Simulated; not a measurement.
# Zn3Ni: a trial structure relaxed, part 2 of 3

Aim: relax Zn3Ni from this start, structure listed in a database for this formula (P6_3/mmc, No. 194), and see where it ends.

DFT r2SCAN, scalar-relativistic, plane waves, PAW. The steps go on from the part before.

## 3. The relaxation

input.yaml

```yaml
crystal:
  lattice:
    - [5.2444223457, 0.0, 0.0]
    - [-2.6222111728, 4.5418029795, 0.0]
    - [0.0, 0.0, 4.23638358]
  atoms:
    - { symbol: Zn, position: [0.17051908, 0.34103816, 0.25] }
    - { symbol: Zn, position: [0.17051908, 0.82948092, 0.25] }
    - { symbol: Zn, position: [0.65896184, 0.82948092, 0.25] }
    - { symbol: Zn, position: [0.82948092, 0.65896184, 0.75] }
    - { symbol: Zn, position: [0.82948092, 0.17051908, 0.75] }
    - { symbol: Zn, position: [0.34103816, 0.17051908, 0.75] }
    - { symbol: Ni, position: [0.66666667, 0.33333333, 0.25] }
    - { symbol: Ni, position: [0.33333333, 0.66666667, 0.75] }
basis:
  ecutwfc: 500
kpoints:
  mp_grid: { grid: [12, 12, 10] }
hamiltonian:
  xc: r2scan
scf:
  occupations: { method: gaussian, width: 0.1 }
output:
  forces: true
  stress: true
  eigenvalues: true
relax:
  adjacent_minimum: "off"
  f_tol: 0.01
  max_steps: 80
  cell: { stress_tol: 0.05 }
```

Started as:

```console
$ dft run input.yaml --threads 4 --pin off --max-ram 8192MiB --backend cpu --events-out ev --progress --plain --runs-dir out
```

What it wrote:

```text
Warning: RAYON_NUM_THREADS=4 ignored (pool sized by the plan → 4); use --threads N
Engine: dft, x86_64-unknown-linux-gnu
Pseudopotentials: kind: paw
Pseudopotential: Zn, paw, valence charge 12, recommended cutoff 500 eV (meta_gga), Zn.paw
Pseudopotential: Ni, paw, valence charge 18, recommended cutoff 500 eV (meta_gga), Ni.paw
Functional definition: r2SCAN
  parameter k0 = 0.174
  parameter k1 = 0.065
  parameter a1 = 4.9479
  exchange = r2scan_x(k0 = k0, k1 = k1, a1 = a1)
  correlation = r2scan_c
Crystal: 8 atoms, lattice volume = 100.907 Å³
Basis set: ecut = 500 eV, 2607 PW (Γ), exchange–correlation on 160×160×128 points (64 copies of the dense FFT grid, shifted against one another)
Bands: 65, of which v1, the nominal top of the filled ones, is band 54 counted from 1 (53 counted from 0)
Symmetry: 24 space group operations
Space group: P63/mmc (ITA 194), of the structure as read, at distance tolerance 4.7e-5 Å
k-points: 114 of 1440
Non-local potential: Zn, projectors of the file, l = 0: 2, l = 1: 2, l = 2: 3, l = 3: 1
Non-local potential: Ni, projectors of the file, l = 0: 3, l = 1: 2, l = 2: 3, l = 3: 1
PAW form: soft (Blöchl's): semilocal exchange-correlation on the pseudo side does not see the compensation charge
PAW frozen core: Zn, regenerated for the run's functional (the file was generated under x = pbe(κ = 0.804, μ = 0.2195149727645171), c = pbe(β = 0.06672455060314922))
PAW frozen core: Ni, regenerated for the run's functional (the file was generated under x = pbe(κ = 0.804, μ = 0.2195149727645171), c = pbe(β = 0.06672455060314922))
PAW one-centre angular grid: Zn, 590 points (default); XC on 261 of its mesh's 2673 points in the sphere
PAW one-centre angular grid: Ni, 590 points (default); XC on 160 Gauss nodes
Initial density: superposition of atomic densities (neutral atoms: chi_scale 0, normalization atom), corrected by the library's trained network
Initial wavefunctions: pseudopotential atomic-orbital guess
Functional: x = r2scan, c = r2scan; τ floored in thin density (d = 2e-4 eV/Å³)
SCF iter   1: F=—  HF=-31645.898554 eV  |F-HF|=—  |Δ(HF+E_count)|=         —  Δρ=2.50e-2  dr2=3.49e-1  dr2_τ=9.68e-2  ethr=1.77e-3  ⟨swp⟩=6.3  Hψ=29229  notcnv=0  defer=188
preconditioner: auto → Kerker (q_TF=auto, 2.759 Å⁻¹)  [metal: Δε(μ)=0.006 eV  Ē_g=11.241 eV  σ=0.100 eV  W_gap=0.04  n_scr=26 (ndim 8)  ℏωp=35.5 eV  f_vac=0.000  D(μ)=2.73/eV (n_scr^D=20)]
SCF iter   2: F=—  HF=-31645.997086 eV  |F-HF|=—  |Δ(HF+E_count)|=   9.85e-2  Δρ=1.15e-2  dr2=8.69e-2  dr2_τ=1.97e-3  ethr=3.23e-4  ⟨swp⟩=2.3  Hψ=15380  notcnv=0  defer=450
SCF iter   3: F=—  HF=-31645.988631 eV  |F-HF|=—  |Δ(HF+E_count)|=   8.46e-3  Δρ=1.22e-2  dr2=1.02e-1  dr2_τ=3.36e-4  ethr=8.04e-5  ⟨swp⟩=2.0  Hψ=13834  notcnv=0  defer=450
SCF iter   4: F=—  HF=-31645.979523 eV  |F-HF|=—  |Δ(HF+E_count)|=   9.11e-3  Δρ=4.88e-3  dr2=1.47e-2  dr2_τ=1.80e-4  ethr=8.04e-5  ⟨swp⟩=2.0  Hψ=8831  notcnv=0  defer=450
SCF iter   5: F=—  HF=-31645.976635 eV  |F-HF|=—  |Δ(HF+E_count)|=   2.89e-3  Δρ=1.18e-3  dr2=1.15e-3  dr2_τ=1.37e-5  ethr=1.36e-5  ⟨swp⟩=2.3  Hψ=12353  notcnv=0  defer=450
SCF iter   6: F=—  HF=-31645.976777 eV  |F-HF|=—  |Δ(HF+E_count)|=   1.42e-4  Δρ=5.91e-4  dr2=2.28e-4  dr2_τ=1.47e-6  ethr=1.06e-6  ⟨swp⟩=2.0  Hψ=12162  notcnv=0  defer=450
SCF iter   7: F=—  HF=-31645.976783 eV  |F-HF|=—  |Δ(HF+E_count)|=   5.56e-6  Δρ=4.13e-4  dr2=1.07e-4  dr2_τ=8.92e-7  ethr=2.11e-7  ⟨swp⟩=2.4  Hψ=12076  notcnv=0  defer=450
SCF iter   8: F=—  HF=-31645.976777 eV  |F-HF|=—  |Δ(HF+E_count)|=   5.47e-6  Δρ=3.18e-5  dr2=1.98e-6  dr2_τ=2.58e-8  ethr=9.89e-8  ⟨swp⟩=2.0  Hψ=8151  notcnv=0  defer=450
SCF iter   9: F=—  HF=-31645.976778 eV  |F-HF|=—  |Δ(HF+E_count)|=   2.51e-7  Δρ=1.97e-5  dr2=4.53e-7  dr2_τ=5.06e-9  ethr=1.84e-9  ⟨swp⟩=2.6  Hψ=12974  notcnv=0  defer=450
SCF iter  10: F=-31645.976777 eV  HF=-31645.976778 eV  |F-HF|=1.28e-8  |Δ(HF+E_count)|=   4.59e-8  Δρ=6.23e-6  dr2=3.04e-8  dr2_τ=1.50e-10  ethr=9.26e-11  ⟨swp⟩=9.8  Hψ=39609  notcnv=0
SCF 1 converged in 10 iterations: F = -31645.976777 eV  dr2 = 3.04e-8
relax step   1: F+E_penalty+E_count = -31645.97677749 eV  Δ(F+E_penalty+E_count) = +0.000e0 eV  max|allowed force component| = 1.840e-5 eV/Å  Δτ_max = 0.0000 Å  P = -0.491 GPa  Ω = 100.907 Å³  (10 SCF iters, dr2 threshold 1.00e-7 eV, accepted)
Crystal: 8 atoms, lattice volume = 100.674 Å³
Initial density: handed on by an earlier stage of this run
Initial wavefunctions: those handed on with the density
iter 1 solved again at ethr=7.51e-8 eV; its pass at ethr=3.10e-3 eV (dr2=8.11e-5 eV) is discarded
SCF iter   1: F=—  HF=-31645.977197 eV  |F-HF|=—  |Δ(HF+E_count)|=         —  Δρ=3.19e-4  dr2=7.48e-5  dr2_τ=1.97e-4  ethr=7.51e-8  ⟨swp⟩=2.9  Hψ=30464  notcnv=0
preconditioner: auto → Kerker (q_TF=auto, 2.760 Å⁻¹)  [metal: Δε(μ)=0.024 eV  Ē_g=11.093 eV  σ=0.100 eV  W_gap=0.13  n_scr=26 (ndim 8)  ℏωp=35.5 eV  f_vac=0.000  D(μ)=2.82/eV (n_scr^D=20)]
SCF iter   2: F=—  HF=-31645.977640 eV  |F-HF|=—  |Δ(HF+E_count)|=   4.43e-4  Δρ=2.23e-4  dr2=4.97e-5  dr2_τ=2.85e-7  ethr=6.92e-8  ⟨swp⟩=2.0  Hψ=13593  notcnv=0
SCF iter   3: F=—  HF=-31645.977636 eV  |F-HF|=—  |Δ(HF+E_count)|=   3.60e-6  Δρ=2.42e-4  dr2=3.28e-5  dr2_τ=1.66e-7  ethr=4.60e-8  ⟨swp⟩=2.8  Hψ=12802  notcnv=0
SCF iter   4: F=—  HF=-31645.977632 eV  |F-HF|=—  |Δ(HF+E_count)|=   4.19e-6  Δρ=5.55e-5  dr2=4.88e-6  dr2_τ=2.13e-8  ethr=3.04e-8  ⟨swp⟩=2.0  Hψ=8633  notcnv=0
SCF iter   5: F=—  HF=-31645.977631 eV  |F-HF|=—  |Δ(HF+E_count)|=   6.07e-7  Δρ=5.11e-5  dr2=1.39e-6  dr2_τ=1.12e-8  ethr=4.52e-9  ⟨swp⟩=2.6  Hψ=12526  notcnv=0
SCF iter   6: F=-31645.977631 eV  HF=-31645.977631 eV  |F-HF|=8.94e-8  |Δ(HF+E_count)|=   2.66e-7  Δρ=1.64e-5  dr2=1.34e-7  dr2_τ=1.33e-9  ethr=7.41e-10  ⟨swp⟩=6.4  Hψ=33168  notcnv=0
SCF 2 converged in 6 iterations: F = -31645.977631 eV  dr2 = 1.34e-7
relax step   2: F+E_penalty+E_count = -31645.97763135 eV  Δ(F+E_penalty+E_count) = -8.539e-4 eV  max|allowed force component| = 1.601e-3 eV/Å  Δτ_max = 0.0002 Å  P = -0.181 GPa  Ω = 100.674 Å³  energy of the carried Pulay correction = +1.102e-4 eV  (6 SCF iters, dr2 threshold 8.00e-7 eV, accepted)
Crystal: 8 atoms, lattice volume = 100.532 Å³
Basis set: ecut = 500 eV, 2583 PW (Γ), exchange–correlation on 160×160×128 points (64 copies of the dense FFT grid, shifted against one another)
iter 1 solved again at ethr=4.02e-8 eV; its pass at ethr=3.10e-3 eV (dr2=4.34e-5 eV) is discarded
SCF iter   1: F=—  HF=-31645.977659 eV  |F-HF|=—  |Δ(HF+E_count)|=         —  Δρ=2.34e-4  dr2=3.87e-5  dr2_τ=1.26e-4  ethr=4.02e-8  ⟨swp⟩=3.2  Hψ=33441  notcnv=0
preconditioner: auto → Kerker (q_TF=auto, 2.761 Å⁻¹)  [metal: Δε(μ)=0.004 eV  Ē_g=11.098 eV  σ=0.100 eV  W_gap=0.03  n_scr=26 (ndim 8)  ℏωp=35.5 eV  f_vac=0.000  D(μ)=2.80/eV (n_scr^D=20)]
SCF iter   2: F=—  HF=-31645.977908 eV  |F-HF|=—  |Δ(HF+E_count)|=   2.49e-4  Δρ=2.27e-4  dr2=4.39e-5  dr2_τ=2.40e-7  ethr=3.58e-8  ⟨swp⟩=2.0  Hψ=13599  notcnv=0
SCF iter   3: F=—  HF=-31645.977905 eV  |F-HF|=—  |Δ(HF+E_count)|=   3.09e-6  Δρ=1.45e-4  dr2=1.17e-5  dr2_τ=8.52e-8  ethr=3.58e-8  ⟨swp⟩=2.0  Hψ=8702  notcnv=0
SCF iter   4: F=—  HF=-31645.977904 eV  |F-HF|=—  |Δ(HF+E_count)|=   1.34e-6  Δρ=5.46e-5  dr2=2.08e-6  dr2_τ=2.93e-8  ethr=1.08e-8  ⟨swp⟩=2.1  Hψ=8586  notcnv=0
SCF iter   5: F=—  HF=-31645.977904 eV  |F-HF|=—  |Δ(HF+E_count)|=   4.92e-8  Δρ=4.62e-5  dr2=1.23e-6  dr2_τ=1.13e-8  ethr=1.93e-9  ⟨swp⟩=2.1  Hψ=12672  notcnv=0
SCF iter   6: F=—  HF=-31645.977904 eV  |F-HF|=—  |Δ(HF+E_count)|=   1.26e-7  Δρ=2.92e-5  dr2=5.52e-7  dr2_τ=2.61e-9  ethr=1.14e-9  ⟨swp⟩=2.3  Hψ=13061  notcnv=0
SCF iter   7: F=-31645.977904 eV  HF=-31645.977904 eV  |F-HF|=1.50e-8  |Δ(HF+E_count)|=   2.93e-8  Δρ=5.25e-6  dr2=2.37e-8  dr2_τ=9.85e-11  ethr=3.52e-10  ⟨swp⟩=5.5  Hψ=30119  notcnv=0
SCF 3 converged in 7 iterations: F = -31645.977904 eV  dr2 = 2.37e-8
relax step   3: F+E_penalty+E_count = -31645.97790366 eV  Δ(F+E_penalty+E_count) = -2.723e-4 eV  max|allowed force component| = 3.453e-4 eV/Å  Δτ_max = 0.0001 Å  P = +0.017 GPa  Ω = 100.532 Å³  energy of the carried Pulay correction = +1.766e-4 eV  (7 SCF iters, dr2 threshold 3.80e-7 eV, accepted)
Initial wavefunctions: pseudopotential atomic-orbital guess (no wavefunctions were taken with the density)
iter 1 solved again at ethr=2.31e-7 eV; its pass at ethr=3.10e-3 eV (dr2=2.49e-4 eV) is discarded
SCF iter   1: F=—  HF=-31645.977724 eV  |F-HF|=—  |Δ(HF+E_count)|=         —  Δρ=8.79e-6  dr2=2.45e-8  dr2_τ=2.99e-8  ethr=2.31e-7  ⟨swp⟩=3.1  Hψ=48430  notcnv=0
eigensolver tolerance schedule: the retry pair's looser diagonalisation over-reported the residual by 10194.48 of it (diagonalisation noise at 3.15 of the residual, at the tolerance the schedule requests for it); recorded, not acted on — ethr = c·dr2/N_el stays at c = 1.0e-1
preconditioner: auto → Kerker (q_TF=auto, 2.761 Å⁻¹)  [metal: Δε(μ)=0.006 eV  Ē_g=11.100 eV  σ=0.100 eV  W_gap=0.03  n_scr=26 (ndim 8)  ℏωp=35.5 eV  f_vac=0.000  D(μ)=2.80/eV (n_scr^D=20)]
SCF iter   2: F=—  HF=-31645.977726 eV  |F-HF|=—  |Δ(HF+E_count)|=   1.89e-6  Δρ=2.34e-5  dr2=3.56e-7  dr2_τ=3.20e-9  ethr=2.26e-11  ⟨swp⟩=3.3  Hψ=18680  notcnv=0
SCF iter   3: F=—  HF=-31645.977726 eV  |F-HF|=—  |Δ(HF+E_count)|=   3.50e-9  Δρ=1.44e-5  dr2=1.42e-7  dr2_τ=1.69e-9  ethr=2.26e-11  ⟨swp⟩=2.1  Hψ=13654  notcnv=0
SCF iter   4: F=—  HF=-31645.977726 eV  |F-HF|=—  |Δ(HF+E_count)|=   1.91e-8  Δρ=1.32e-6  dr2=1.12e-9  dr2_τ=1.04e-10  ethr=2.26e-11  ⟨swp⟩=2.0  Hψ=13593  notcnv=0
SCF iter   5: F=—  HF=-31645.977726 eV  |F-HF|=—  |Δ(HF+E_count)|=  3.42e-10  Δρ=1.65e-6  dr2=2.15e-9  dr2_τ=9.49e-12  ethr=1.04e-12  ⟨swp⟩=3.0  Hψ=13659  notcnv=0
SCF iter   6: F=—  HF=-31645.977726 eV  |F-HF|=—  |Δ(HF+E_count)|=  3.86e-10  Δρ=3.60e-7  dr2=1.11e-10  dr2_τ=5.70e-12  ethr=1.04e-12  ⟨swp⟩=2.0  Hψ=13586  notcnv=0
SCF iter   7: F=-31645.977726 eV  HF=-31645.977726 eV  |F-HF|=4.73e-11  |Δ(HF+E_count)|=  1.02e-10  Δρ=2.50e-7  dr2=4.24e-11  dr2_τ=1.08e-12  ethr=1.00e-12  ⟨swp⟩=5.6  Hψ=32967  notcnv=0
SCF 4 converged in 7 iterations: F = -31645.977726 eV  dr2 = 4.24e-11
relax step   4: F+E_penalty+E_count = -31645.97772593 eV  Δ(F+E_penalty+E_count) = +1.777e-4 eV  max|allowed force component| = 3.418e-4 eV/Å  Δτ_max = 0.0000 Å  P = +0.015 GPa  Ω = 100.532 Å³  stress off target by 2.45e-2 GPa  SCF on the basis re-selected at this cell (its energy is not comparable with the rows above)  (7 SCF iters)
basis re-selected at this cell: Δ(F+E_penalty+E_count) = +1.777e-4 eV, ΔP = -0.003 GPa vs the last step (what re-selecting the basis moved, of the pressure what is left beyond the Pulay correction that the steps carried, after the strain that the cell walked since its last selection, with what the two solves' SCF thresholds leave and, on support functions, any second-order correction that the steps lacked; it is no measure of the basis error at this ecutwfc). This SCF's stress stands 2.45e-2 GPa from its target on what of the cell is left free (relax.cell.stress_tol is 5.00e-2 GPa) and its largest allowed force component is 3.42e-4 eV/Å (relax.f_tol is 1.00e-2 eV/Å): within both
SCF converged after 7 iterations
Free energy (F): -31645.977726 eV
Harris-Foulkes:  -31645.977726 eV  (|F-HF|=4.73e-11)
Internal energy: -31645.963749 eV  (E = F + TS)
E sigma→0 (E₀):  -31645.970738 eV
Entropy (-TS):   -0.013977 eV (-1.747 meV/atom)
Fermi energy:    13.991432 eV
--- Per-component energies (eV) ---
  E_band       = -269.837275
  E_kinetic    = 1358.441786
  E_local      = -16384.566997  (includes V_loc(G=0)·N_el)
  E_nonlocal   = 4971.382456
  E_hartree    = 6937.710531
  E_xc         = -909.019693
  E_vxc        = -568.390987  (∫ρ·V_xc dr)
  E_paw        = -14372.985342  (= ΣΔE_a)
  E_vpaw       = -3559.013922  (= ΣTr[D̂ρ^β])
  E_aug_tail   = 0.000204  (compensation charges beyond the density's cutoff)
  E_vtau       = 36.888450  (kinetic-family band-sum trace: ∫τ·v_τ [+ j·A + Jᵃ·Aᵃ] dr)
  E_ewald      = -13245.230846
  E_core_change = -1.695850  (= ΣΔE_core)
  E_smearing   = -0.013977  (= −TS)
  E_closure    = -0.000000  (closes the sum)
  Σ components = -31645.977726   (vs F -31645.977726, Δ=0.00e0)
--- Forces (eV/Å), atoms counted from 1 ---
  atom   1  Zn     0.00000000     0.00034181     0.00000000
  atom   2  Zn     0.00029602    -0.00017091    -0.00000000
  atom   3  Zn    -0.00029602    -0.00017091    -0.00000000
  atom   4  Zn    -0.00000000    -0.00034181    -0.00000000
  atom   5  Zn    -0.00029602     0.00017091     0.00000000
  atom   6  Zn     0.00029602     0.00017091     0.00000000
  atom   7  Ni     0.00000000    -0.00000000    -0.00000000
  atom   8  Ni    -0.00000000     0.00000000     0.00000000
  max |Σ_I F_I| component: 1.16e-18 eV/Å
--- Stress (GPa, compression-positive) ---
        0.024492       0.000000      -0.000000
        0.000000       0.024492       0.000000
       -0.000000       0.000000      -0.005178
  P = ⅓ Tr σ = 0.0146 GPa (0.146 kbar)
--- Band table (eV; the first three rows and the last of 114) ---
  k-point 0: bands = ["-92.5557", "-92.5556", "-51.5039", "-51.5039", "-51.5032", "-51.5032", "-51.4876", "-51.4869", "2.6466", "5.2153", "5.2543", "5.3004", "5.3785", "5.4005", "5.4005", "5.4875", "5.4875", "5.6888", "5.6888", "6.0168", "6.0670", "6.0670", "6.1792", "6.2302", "6.2520", "6.2520", "6.4405", "6.4405", "6.4982", "6.4982", "6.5975", "6.5975", "6.6480", "6.6480", "6.6869", "6.6869", "6.9255", "6.9893", "7.0013", "10.0364", "10.0396", "10.6316", "10.6316", "10.6619", "10.6619", "11.2633", "12.1744", "12.1744", "12.2712", "12.2712", "12.8382", "12.8382", "13.1533", "13.7655", "13.7655", "13.7686", "15.5356", "19.4138", "19.4138", "19.9712", "19.9712", "20.2176", "20.3750", "21.9897", "21.9897"]
  k-point 1: bands = ["-92.5557", "-92.5557", "-51.5039", "-51.5039", "-51.5032", "-51.5032", "-51.4876", "-51.4869", "2.7379", "5.2020", "5.2281", "5.2599", "5.4147", "5.4147", "5.4447", "5.4447", "5.4866", "5.7356", "5.7356", "6.0193", "6.0193", "6.0374", "6.0468", "6.2837", "6.2837", "6.3184", "6.4524", "6.4524", "6.4865", "6.4865", "6.5627", "6.5627", "6.6045", "6.6045", "6.7874", "6.7874", "6.9126", "6.9773", "7.0002", "9.7419", "10.1572", "10.6677", "10.6677", "10.7167", "10.7167", "11.0192", "12.1459", "12.1459", "12.2995", "12.2995", "12.7990", "12.7990", "13.1222", "13.7540", "13.7540", "13.8736", "16.1418", "18.7503", "18.7503", "19.3381", "19.3381", "19.5135", "19.5794", "22.8754", "22.8754"]
  k-point 2: bands = ["-92.5557", "-92.5556", "-51.5038", "-51.5038", "-51.5032", "-51.5032", "-51.4876", "-51.4870", "3.0084", "5.1252", "5.2169", "5.2729", "5.3888", "5.3888", "5.4538", "5.4538", "5.6310", "5.7913", "5.7913", "5.8785", "5.9034", "5.9034", "6.0977", "6.3726", "6.3808", "6.3808", "6.4490", "6.4490", "6.4620", "6.4620", "6.5248", "6.5248", "6.6182", "6.6182", "6.8525", "6.8842", "6.8842", "6.9659", "6.9969", "8.8073", "10.4934", "10.7787", "10.7787", "10.8680", "10.8680", "10.9792", "12.0663", "12.0663", "12.3853", "12.3853", "12.6812", "12.6812", "13.0208", "13.7135", "13.7135", "13.8394", "17.4999", "17.7230", "17.7230", "18.2727", "18.2727", "18.4876", "18.5231", "24.5729", "24.5729"]
  k-point 113: bands = ["-92.5557", "-92.5557", "-51.5036", "-51.5036", "-51.5035", "-51.5035", "-51.4874", "-51.4874", "5.4896", "5.4896", "5.5081", "5.5081", "5.6245", "5.6245", "5.7647", "5.7647", "5.8326", "5.8326", "5.9071", "5.9071", "5.9410", "5.9410", "6.0626", "6.0626", "6.0970", "6.0970", "6.2598", "6.2598", "6.2994", "6.2994", "6.4449", "6.4449", "6.4554", "6.4554", "6.6696", "6.6696", "6.8532", "6.8532", "7.9317", "7.9317", "8.3632", "8.3632", "8.4363", "8.4363", "11.8615", "11.8615", "11.9358", "11.9358", "12.3923", "12.3923", "12.6082", "12.6082", "12.7557", "12.7557", "15.8104", "15.8104", "17.3373", "17.3373", "18.1786", "18.1786", "23.8720", "23.8720", "23.8917", "23.8917", "24.2094"]
--- Relaxed structure (3 steps of the walk, 3 accepted, 1 SCFs on fresh bases) ---
  F+E_penalty+E_count = -31645.97772593 eV   max|allowed force component| = 3.418e-4 eV/Å   (the final SCF, on the basis selected at the relaxed cell)
  cell:  # Å, volume = 100.5321 Å³
    - [5.243647836176056, -2.886317866507713e-11, 0.0]
    - [-2.6218239180630314, 4.541132234642198, 0.0]
    - [0.0, 0.0, 4.221892444103543]
  atoms:
    - { symbol: Zn, position: [0.17051569972849914, 0.3410313994569983, 0.25] }
    - { symbol: Zn, position: [0.17051569972849903, 0.8294843002715006, 0.25] }
    - { symbol: Zn, position: [0.6589686005430015, 0.8294843002715006, 0.25] }
    - { symbol: Zn, position: [0.8294843002715007, 0.6589686005430017, 0.75] }
    - { symbol: Zn, position: [0.8294843002715007, 0.17051569972849911, 0.75] }
    - { symbol: Zn, position: [0.3410313994569983, 0.1705156997284991, 0.75] }
    - { symbol: Ni, position: [0.6666666666666665, 0.3333333333333332, 0.25] }
    - { symbol: Ni, position: [0.33333333333333326, 0.6666666666666665, 0.75] }
```

It took 76 s on 4 threads of Intel Xeon Platinum 8488C (Sapphire Rapids), shared host; peak memory 1.3 GiB.

Relaxation path:

| step | E - E(step 1) (eV/cell) | largest force component (eV/Å) | pressure (GPa) | volume (Å³) |
| --- | --- | --- | --- | --- |
| 1 | 0.0000 | 0.0000 | -0.49 | 100.91 |
| 2 | -0.0009 | 0.0016 | -0.18 | 100.67 |
| 3 | -0.0011 | 0.0003 | 0.02 | 100.53 |
| 4 | -0.0009 | 0.0003 | 0.01 | 100.53 |

Step 1 is the start. Step 4 repeats the geometry before it on a plane-wave basis chosen anew for that cell, so its energy need not be comparable with the rows above.

|  | before | after | change |
| --- | --- | --- | --- |
| a (Å) | 5.244 | 5.244 | 0.0 % |
| b (Å) | 5.244 | 5.244 | 0.0 % |
| c (Å) | 4.236 | 4.222 | -0.3 % |
| volume (Å³/atom) | 12.61 | 12.57 | -0.4 % |
| shortest distance (Å) | 2.562 | 2.561 | 0.0 % |
| space group (0.01 Å) | P6_3/mmc | P6_3/mmc | same |

Forces and stress were held to the start's 24 operations: a distortion of lower symmetry was not tested.

(Continued in part 3 of 3.)
